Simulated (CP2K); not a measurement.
# BaF (SMILES [F][Ba]) at GFN1-xTB

Aim: the vertical doublet–quartet gap of BaF at GFN1-xTB, from 2 runs. 

The results are computed with CP2K 2026.2.

4 further runs of the same task are left out: 3 that didn't finish, 1 set aside as unsound or not needed.

**Experimental background.**

BaF is close to an ion pair, Ba⁺F⁻, with one unpaired electron in a largely non-bonding orbital on barium, so exciting that electron from X ²Σ⁺ to A ²Π changes the bond only a little. The gas-phase values below come from laser absorption by ablated molecules cooled to about 4 K in helium.

For ¹³⁸Ba¹⁹F the harmonic frequency ωₑ falls from 469.4052 ± 0.0034 cm⁻¹ in X to 437.9536 ± 0.0018 cm⁻¹ in A [1]. For ¹³⁶Ba¹⁹F the two are 469.8289 ± 0.0026 and 438.3443 ± 0.0021 cm⁻¹ [1], higher by about 0.4 cm⁻¹, as the lighter mass requires. These constants compare directly with computed harmonic frequencies; the fundamentals lie a few cm⁻¹ lower. The rotational constant Bₑ of the A state is 0.21227 ± 0.00009 cm⁻¹ for ¹³⁸Ba¹⁹F and 0.21274 ± 0.00012 cm⁻¹ for ¹³⁶Ba¹⁹F [1].

The A state of ¹³⁸Ba¹⁹F has a minimum-to-minimum energy Tₑ of 11962.0524 ± 0.0023 cm⁻¹ and a spin-orbit constant of 632.5369 ± 0.0025 cm⁻¹ [1]. Tₑ refers to the centre of the spin-orbit pair. The line from X (v=0, N=1) to A ²Π₁/₂ (v=0, J=1/2, +) is at 11630.0843 ± 0.002 cm⁻¹ [2]; a wavelength of 859.839 nm, quoted from earlier work, belongs to the same transition [5]. The line lies below Tₑ by about 320 cm⁻¹ through spin-orbit coupling and about 16 cm⁻¹ through the change in zero-point energy.

The fluorine nucleus splits the A ²Π₁/₂ (v=0, J=1/2, +) level by 17.7 ± 2.1 MHz [3] or 17.0 ± 1.9 MHz [1], both from saturated absorption. A fit to several such splittings gives A∥ = 60.4 ± 5.4 MHz and A⊥ = −1.4 ± 1.0 MHz [3]. In the formula used there A∥ is divided by 2J+1, so computed constants must follow the same convention. In the ground state (v=0, N=0), two absorption peaks 77 ± 5 MHz apart were found consistent with the F=0 to F=1 interval [2], but the usual value is about 66 MHz, and the peaks are broadened by collisions.

In solid neon at 5 K, fluorescence excitation puts the v=0 to v=0 band centres at 11633.03 ± 0.05 cm⁻¹ for A ²Π₁/₂ and 12257.97 ± 0.03 cm⁻¹ for A ²Π₃/₂ [4]. The first is about 3 cm⁻¹ above its gas-phase position and the second about 4 cm⁻¹ below [4], so neon narrows the spin-orbit interval. The A′ ²Δ₅/₂ bands, at 11074.4 ± 0.4 (v=0) and 11510.6 ± 0.8 cm⁻¹ (v=1), are lowered by 55 to 58 cm⁻¹ [4]. A broad band at 10856 ± 8 cm⁻¹ is assigned to A′ ²Δ₃/₂ (v=1), with a shift of about −300 cm⁻¹ [4]; so large a shift beside the others makes the assignment doubtful.

Sources

[1] "Absorption spectroscopy for laser cooling and high-fidelity detection of barium monofluoride molecules" (2023, arXiv:2307.08312)
[2] "Cold collision and high-resolution spectroscopy of buffer gas cooled BaF Molecule" (2016, arXiv:1612.07449)
[3] "Saturated absorption spectroscopy of buffer-gas-cooled Barium monofluoride molecules" (2022, arXiv:2202.02463)
[4] "BaF molecules in neon ice: trapping, spectroscopy and optical control of electron spins" (2022, arXiv:2207.07279)
[5] "Matrix isolated barium monofluoride: Assembling a sample of BaF molecules for a measurement of the electron electric dipole moment" (2024, arXiv:2410.04591)

This is context; the session makes no direct comparison.

**1. Starting point**

BaF has 2 atoms, charge 0, and is taken as a doublet. As SMILES, `[F][Ba]`. The coordinates come from a PBE0-D4/def2-TZVP relaxation.

Bond lengths: F1–Ba2 2.149 Å.

**2. A single-point energy at GFN1-xTB**

molecule.inp

```
&GLOBAL
   PROJECT molecule
   RUN_TYPE ENERGY
   PRINT_LEVEL MEDIUM
&END GLOBAL

&FORCE_EVAL
   METHOD Quickstep
   &DFT
      MULTIPLICITY 2
      UKS T
      &QS
         METHOD XTB
         EPS_DEFAULT 1.0E-10
         &XTB
            GFN_TYPE 1
            CHECK_ATOMIC_CHARGES F
         &END XTB
      &END QS
      &POISSON
         PERIODIC NONE
         POISSON_SOLVER ANALYTIC
      &END POISSON
      &SCF
         SCF_GUESS ATOMIC
         EPS_SCF 1.0E-06
         MAX_SCF 50
         &OT
            MINIMIZER DIIS
            PRECONDITIONER FULL_ALL
         &END OT
         &OUTER_SCF
            EPS_SCF 1.0E-06
            MAX_SCF 5
         &END OUTER_SCF
      &END SCF
      &PRINT
         &MOMENTS
            PERIODIC F
            REFERENCE COM
            MAX_MOMENT 1
         &END MOMENTS
         &MO_CUBES
            NLUMO 1
            NHOMO -1
            WRITE_CUBE F
         &END MO_CUBES
         &HIRSHFELD OFF
         &END HIRSHFELD
      &END PRINT
   &END DFT
   &SUBSYS
      &CELL
         ABC 8 8 10.1
         PERIODIC NONE
      &END CELL
      &COORD
         F      0.000000     0.000000    -0.084190
         Ba     0.000000     0.000000     2.064510
      &END COORD
      &TOPOLOGY
         &CENTER_COORDINATES
         &END CENTER_COORDINATES
      &END TOPOLOGY
   &END SUBSYS
&END FORCE_EVAL
```

Run with:

```
OMP_NUM_THREADS=1 cp2k.psmp molecule.inp > molecule.out
```

The program printed:

```text
CP2K| version string:                                       CP2K version 2026.2
[...]
 GLOBAL| Method name                                                        CP2K
[...]
 GLOBAL| Run type                                                         ENERGY
[...]
                             - Atoms:                                          2
[...]
                             - Spherical basis functions:                     13
[...]
 Number of electrons:                                                          5
[...]
     1 OT DIIS     0.15E+00    0.0     0.08542685        -5.6106111568 -5.61E+00
[...]
    14 OT DIIS     0.15E+00    0.0     0.00000030        -5.6788216082 -4.51E-10
  *** SCF run converged in    14 steps ***
[...]
 TB_DIPOLE| Moment [Debye]          0.00000000       0.00000000       6.34921509
 TB_DIPOLE| Derivative [a.u.]       0.00000000       0.00000000       0.00000000
[...]
 ENERGY| Total FORCE_EVAL ( QS ) energy [hartree]             -5.678821608228215
[...]
```

Run time: 0.42 s. Hardware: 1 thread of Arm Neoverse V2, shared host.

**3. The quartet, same level**

gas.inp

```
&FORCE_EVAL
  METHOD QS
  &DFT
    CHARGE 0
    MULTIPLICITY 4
    UKS T
    &QS
      METHOD XTB
      EPS_DEFAULT 1.0E-10
      &XTB
        GFN_TYPE 1
        CHECK_ATOMIC_CHARGES F
      &END
    &END
    &POISSON
      PERIODIC NONE
      POISSON_SOLVER ANALYTIC
    &END
    &SCF
      SCF_GUESS ATOMIC
      EPS_SCF 1.0E-06
      MAX_SCF 50
      &OT ON
        MINIMIZER DIIS
        PRECONDITIONER FULL_ALL
      &END
      &OUTER_SCF
        EPS_SCF 1.0E-06
        MAX_SCF 5
      &END
    &END
    &PRINT
      &MOMENTS
        PERIODIC F
        REFERENCE COM
        MAX_MOMENT 1
      &END
      &MO_CUBES
        NLUMO 1
        NHOMO -1
        WRITE_CUBE F
      &END
      &HIRSHFELD OFF
      &END
    &END
  &END
  &SUBSYS
    &CELL
      ABC [angstrom] 8 8 10.1
      PERIODIC NONE
    &END
    &COORD
      F      0.000000     0.000000    -0.084190
      Ba     0.000000     0.000000     2.064510
    &END
    &TOPOLOGY
      &CENTER_COORDINATES
      &END
    &END
  &END
&END

&GLOBAL
  PROJECT gas
  RUN_TYPE ENERGY
  PRINT_LEVEL MEDIUM
&END
```

Run with:

```
OMP_NUM_THREADS=1 cp2k.psmp -i gas.inp > gas.out 2>&1
```

The program printed:

```text
CP2K| version string:                                       CP2K version 2026.2
[...]
 GLOBAL| Method name                                                        CP2K
[...]
 GLOBAL| Run type                                                         ENERGY
[...]
                             - Atoms:                                          2
[...]
                             - Spherical basis functions:                     13
[...]
 Number of electrons:                                                          6
[...]
     1 OT DIIS     0.15E+00    0.0     0.00493174        -5.3125800593 -5.31E+00
[...]
    21 OT DIIS     0.15E+00    0.0     0.00000065        -5.3159823761 -3.20E-09
  *** SCF run converged in    21 steps ***
[...]
 TB_DIPOLE| Moment [Debye]          0.00000000       0.00000000      -0.23748444
 TB_DIPOLE| Derivative [a.u.]       0.00000000       0.00000000       0.00000000
[...]
 ENERGY| Total FORCE_EVAL ( QS ) energy [hartree]             -5.315982376064197
[...]
```

Wall time 0.5 s (1 thread of Arm Neoverse V2, shared host).

**4. Outcome**

Level: GFN1-xTB.

| quantity | value |
| --- | --- |
| doublet: total energy | -5.67882 Eh |
| doublet: dipole moment (from atomic charges alone) | 6.35 D |
| doublet: HOMO energy (highest over α and β) | -6.99 eV |
| doublet: dispersion energy | -0.53 kJ/mol |
| quartet: total energy | -5.31598 Eh |
| quartet: dipole moment (from atomic charges alone) | 0.24 D |
| quartet: HOMO energy (highest over α and β) | -4.29 eV |
| quartet: dispersion energy | -0.53 kJ/mol |
| vertical energy of the quartet above the doublet | 9.873 eV |

The method runs without spin polarisation, so open shells lack the exchange term that lowers high spin: such gaps come out too high and can have the wrong sign. At this shape the quartet lies 9.87 eV (953 kJ/mol) above the doublet. The dipole (doublet) comes from point charges on the atoms alone, without atomic dipoles, so it is partial. The dipole (quartet) comes from point charges on the atoms alone, without atomic dipoles, so it is partial.
